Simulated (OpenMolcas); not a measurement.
# Os⁵⁺ among point charges: CASSCF and CASPT2 levels and susceptibility, part 2 of 2

How does a field of 4 point charges split the states of Os⁵⁺, and what χT follows?

OpenMolcas 26.06; ANO-RCC-VTZP, DKH2, active space 3 electrons in 5 orbitals (5d), orbitals: per spin and parity. Surroundings: 4 point charges of -2 e arranged as a tetrahedron (Td), 1.68 Å from the ion. The steps go on from the part before.

## Step 6: CASPT2: IPEA 0.25, imaginary shift 0.1 (closed shells correlated: 4f 5s 5p)

Contents of a.inp:

```
>>> COPY JOB001 $Project.JobIph
&CASPT2
Multistate=10 1 2 3 4 5 6 7 8 9 10
NoMult
Frozen=23
IPEA=0.25
Imaginary=0.1
MaxIter=60
WThr=0.0 0.3 0.05
PrWF=0.5
NoMix
>>> COPY JOB002 $Project.JobIph
&CASPT2
Multistate=40 1 2 3 4 5 6 7 8 9 10 11 12 13 14 15 16 17 18 19 20 21 22
23 24 25 26 27 28 29 30 31 32 33 34 35 36 37 38 39 40
NoMult
Frozen=23
IPEA=0.25
Imaginary=0.1
MaxIter=60
WThr=0.0 0.3 0.05
PrWF=0.5
NoMix
```

The run is started by

```bash
$ OMP_NUM_THREADS=1 MOLCAS_MEM=1689 MOLCAS_PROJECT=a pymolcas a.inp > a.log
```

Log:

```text
Orbital specifications:
      -----------------------

      Symmetry species                           1
                                                 a
      Frozen orbitals                           23
      Inactive orbitals                         11
      Active orbitals                            5
      Secondary orbitals                        65
      Deleted orbitals                           0
      Number of basis functions                104
Type of calculation                        SS-CASPT2
      Fock operator                              state-specific
      IPEA shift                                 0.25
      Real shift                                 0.00
      Imaginary shift                            0.10
      The input orbitals will be transformed to quasi-canonical
Reference energy:      -17244.9344644161
      E2 (Non-variational):      -1.0486532976
      Shift correction:          -0.0000992297
      E2 (Variational):          -1.0487525272
      Total energy:          -17245.9832169433
      Residual norm:              0.0000000753
      Reference weight:           0.92500
      Contributions to the CASPT2 correlation energy
      Active & Virtual Only:         -0.0142587194
      One Inactive Excited:          -0.1736260446
      Two Inactive Excited:          -0.8607685336
Reference energy:      -17244.9344644161
      E2 (Non-variational):      -1.0482824401
      Shift correction:          -0.0000985712
      E2 (Variational):          -1.0483810114
      Total energy:          -17245.9828454275
      Residual norm:              0.0000000642
      Reference weight:           0.92514
      Contributions to the CASPT2 correlation energy
      Active & Virtual Only:         -0.0141397564
      One Inactive Excited:          -0.1734710765
      Two Inactive Excited:          -0.8606716073
::    CASPT2 Root  1     Total energy: -17245.98321694
::    CASPT2 Root  2     Total energy: -17245.98284543
::    CASPT2 Root  3     Total energy: -17245.98289517
::    CASPT2 Root  4     Total energy: -17245.95666153
::    CASPT2 Root  5     Total energy: -17245.95651035
::    CASPT2 Root  6     Total energy: -17245.95572708
::    CASPT2 Root  7     Total energy: -17245.92448880
::    CASPT2 Root  8     Total energy: -17245.91043692
::    CASPT2 Root  9     Total energy: -17245.91018847
::    CASPT2 Root 10     Total energy: -17245.91029459
Orbital specifications:
      -----------------------

      Symmetry species                           1
                                                 a
      Frozen orbitals                           23
      Inactive orbitals                         11
      Active orbitals                            5
      Secondary orbitals                        65
      Deleted orbitals                           0
      Number of basis functions                104
Type of calculation                        SS-CASPT2
      Fock operator                              state-specific
      IPEA shift                                 0.25
      Real shift                                 0.00
      Imaginary shift                            0.10
      The input orbitals will be transformed to quasi-canonical
Reference energy:      -17244.8872012856
      E2 (Non-variational):      -1.0534457461
      Shift correction:          -0.0001074353
      E2 (Variational):          -1.0535531815
      Total energy:          -17245.9407544670
      Residual norm:              0.0000008512
      Reference weight:           0.92395
      Contributions to the CASPT2 correlation energy
      Active & Virtual Only:         -0.0213495149
      One Inactive Excited:          -0.1698174305
      Two Inactive Excited:          -0.8622788008
Reference energy:      -17244.8872012856
      E2 (Non-variational):      -1.0535756403
      Shift correction:          -0.0001135610
      E2 (Variational):          -1.0536892014
      Total energy:          -17245.9408904869
      Residual norm:              0.0000009480
      Reference weight:           0.92370
      Contributions to the CASPT2 correlation energy
      Active & Virtual Only:         -0.0214828598
      One Inactive Excited:          -0.1698138089
      Two Inactive Excited:          -0.8622789716
::    CASPT2 Root  1     Total energy: -17245.94075447
::    CASPT2 Root  2     Total energy: -17245.94089049
::    CASPT2 Root  3     Total energy: -17245.92123691
::    CASPT2 Root  4     Total energy: -17245.92145915
::    CASPT2 Root  5     Total energy: -17245.92123394
::    CASPT2 Root  6     Total energy: -17245.91969957
::    CASPT2 Root  7     Total energy: -17245.92041153
::    CASPT2 Root  8     Total energy: -17245.92007740
::    CASPT2 Root  9     Total energy: -17245.90936254
::    CASPT2 Root 10     Total energy: -17245.90954764
::    CASPT2 Root 11     Total energy: -17245.90908132
::    CASPT2 Root 12     Total energy: -17245.90238013
::    CASPT2 Root 13     Total energy: -17245.89037836
::    CASPT2 Root 14     Total energy: -17245.89032890
::    CASPT2 Root 15     Total energy: -17245.89037127
::    CASPT2 Root 16     Total energy: -17245.88612538
::    CASPT2 Root 17     Total energy: -17245.88569203
::    CASPT2 Root 18     Total energy: -17245.88612604
::    CASPT2 Root 19     Total energy: -17245.88026915
::    CASPT2 Root 20     Total energy: -17245.88011436
::    CASPT2 Root 21     Total energy: -17245.86930000
::    CASPT2 Root 22     Total energy: -17245.86916975
::    CASPT2 Root 23     Total energy: -17245.86938361
::    CASPT2 Root 24     Total energy: -17245.86439549
::    CASPT2 Root 25     Total energy: -17245.86440775
::    CASPT2 Root 26     Total energy: -17245.86433141
::    CASPT2 Root 27     Total energy: -17245.85971232
::    CASPT2 Root 28     Total energy: -17245.85944500
::    CASPT2 Root 29     Total energy: -17245.84249264
::    CASPT2 Root 30     Total energy: -17245.84247094
```

This run took 66 s in all on 1 thread of Arm Neoverse V2, shared host.

SS-CASPT2: lowest energy less the reference's lowest, -1.0485 hartree; reference weights 0.914 to 0.925.

Spin-free states, with their symmetry labels:

```tsv
state	degeneracy	E (cm-1)	free-ion L (%)
4T1	3	0	F (98)
4T2	3	5857	F (100)
2E	2	9254	G (51)
4A2	1	12839	F (100)
2T1	3	13536	G (60)
2T2	3	13810	G (77)
4T1	3	15951	P (98)
2T1	3	16165	P (65)
2A1	1	17691	G (100)
2T2	3	20329	H (64)
2T1	3	21290	H (70)
2E	2	22561	H (59)
2T2	3	24955	D (70)
2T1	3	26031	H (59)
2E	2	27085	G (46)
2T2	3	30833	F (94)
2T1	3	32214	F (86)
2A2	1	32409	F (100)
2E	2	49582	D (99)
2T2	3	49926	D (93)
```

With spin-orbit coupling:

| E (cm-1) | Degeneracy | Label | 2S+1 | g |
| --- | --- | --- | --- | --- |
| 0 | 4 | Γ8 | 4 |  |
| 5130 | 2 | Γ7 | 4 | 1.93 1.93 1.93 |
| 7670 | 4 | Γ8 | 4 |  |
| 11540 | 4 | Γ8 | 4 |  |
| 11590 | 2 | Γ6 | 4 | 1.72 1.72 1.72 |
| 12630 | 2 | Γ7 | 4 | 3.50 3.50 3.50 |
| 13820 | 4 | Γ8 | 2 |  |
| 14380 | 2 | Γ6 | 4 | 0.01 0.01 0.01 |
| 16940 | 4 | Γ8 | 2 |  |
| 17660 | 2 | Γ6 | 2 | 2.04 2.04 2.04 |
| 17720 | 4 | Γ8 | 2 |  |
| 22390 | 4 | Γ8 | 4 |  |
| 22460 | 2 | Γ7 | 2 | 2.68 2.68 2.68 |
| 23030 | 2 | Γ6 | 2 | 0.12 0.12 0.12 |
| 24440 | 4 | Γ8 | 2 |  |
| 25650 | 2 | Γ6 | 2 | 1.64 1.64 1.64 |
| 26170 | 2 | Γ7 | 4 | 2.49 2.49 2.49 |
| 26310 | 4 | Γ8 | 4 |  |
| 27770 | 4 | Γ8 | 2 |  |
| 29960 | 2 | Γ6 | 2 | 1.23 1.23 1.23 |
| 30210 | 4 | Γ8 | 2 |  |
| 31860 | 4 | Γ8 | 2 |  |
| 32500 | 2 | Γ6 | 2 | 3.16 3.16 3.16 |
| 33010 | 2 | Γ7 | 2 | 3.38 3.38 3.38 |

Powder χT (cm³ K/mol): 0.10 at 2 K, 0.10 at 5 K, 0.10 at 10 K, 0.10 at 20 K, 0.10 at 50 K, 0.11 at 100 K, 0.11 at 150 K, 0.12 at 200 K, 0.12 at 250 K, 0.13 at 300 K.

A ligand-field fit to the states below 45000 cm-1 gives 10Dq = -6656 cm-1, B = 708 cm-1 and C = 3213 cm-1 (C/B = 4.54), with a deviation of 390 cm-1.

## Step 7: The methods side by side

A. CASSCF
B. SS-CASPT2, IPEA 0.25, imaginary shift 0.1 (closed shells correlated: 4f 5s 5p)

```tsv
method	ground state	first state of that spin (cm-1)	first gap with spin-orbit (cm-1)	χT at 300 K
A	4T1	4T2 6091	4802.1	0.13
B	4T1	4T2 5857	5125.4	0.13
```

## Step 8: What came out

The summary covers parts 1 to 2.

```
                                            quantity                                                                           value
                                              method  SS-CASPT2, IPEA 0.25, imaginary shift 0.1 (closed shells correlated: 4f 5s 5p)
                              spin-free ground state                                                 4T1, 3-fold in its orbital part
first state of the same spin within the active space                                                                4T2 at 5860 cm⁻¹
                                        lowest level                                                                       4-fold Γ8
                                          next level                                                                     5125.4 cm⁻¹
                                         χT at 300 K                                                                  0.13 cm³ K/mol
                           effective moment at 300 K                                                                         1.01 μB
```

Cost by method:

```tsv
method	time of its own steps	time with the reference
A. CASSCF	18 s	18 s
B. SS-CASPT2, IPEA 0.25, imaginary shift 0.1, +4f 5s 5p	66 s	85 s
```

Times are of one thread on a shared host.

What this shows: The spin-free ground state (4T1) comes to 98 % from free-ion F terms and keeps the highest spin of the shell. χT at 300 K is 0.13, against 1.88 cm³ K/mol for the spin alone, so spin-orbit coupling lowers it. A ligand-field fit to the states below 45000 cm-1 gives 10Dq = -6656 cm-1, B = 708 cm-1 and C = 3213 cm-1 (C/B = 4.54), with a deviation of 390 cm-1. CASPT2 does not keep the components of a term degenerate, and the means are used. The field of point charges can differ much from that of real complexes. Point charges carry no covalency, so the field is a model and not that of real ligands.
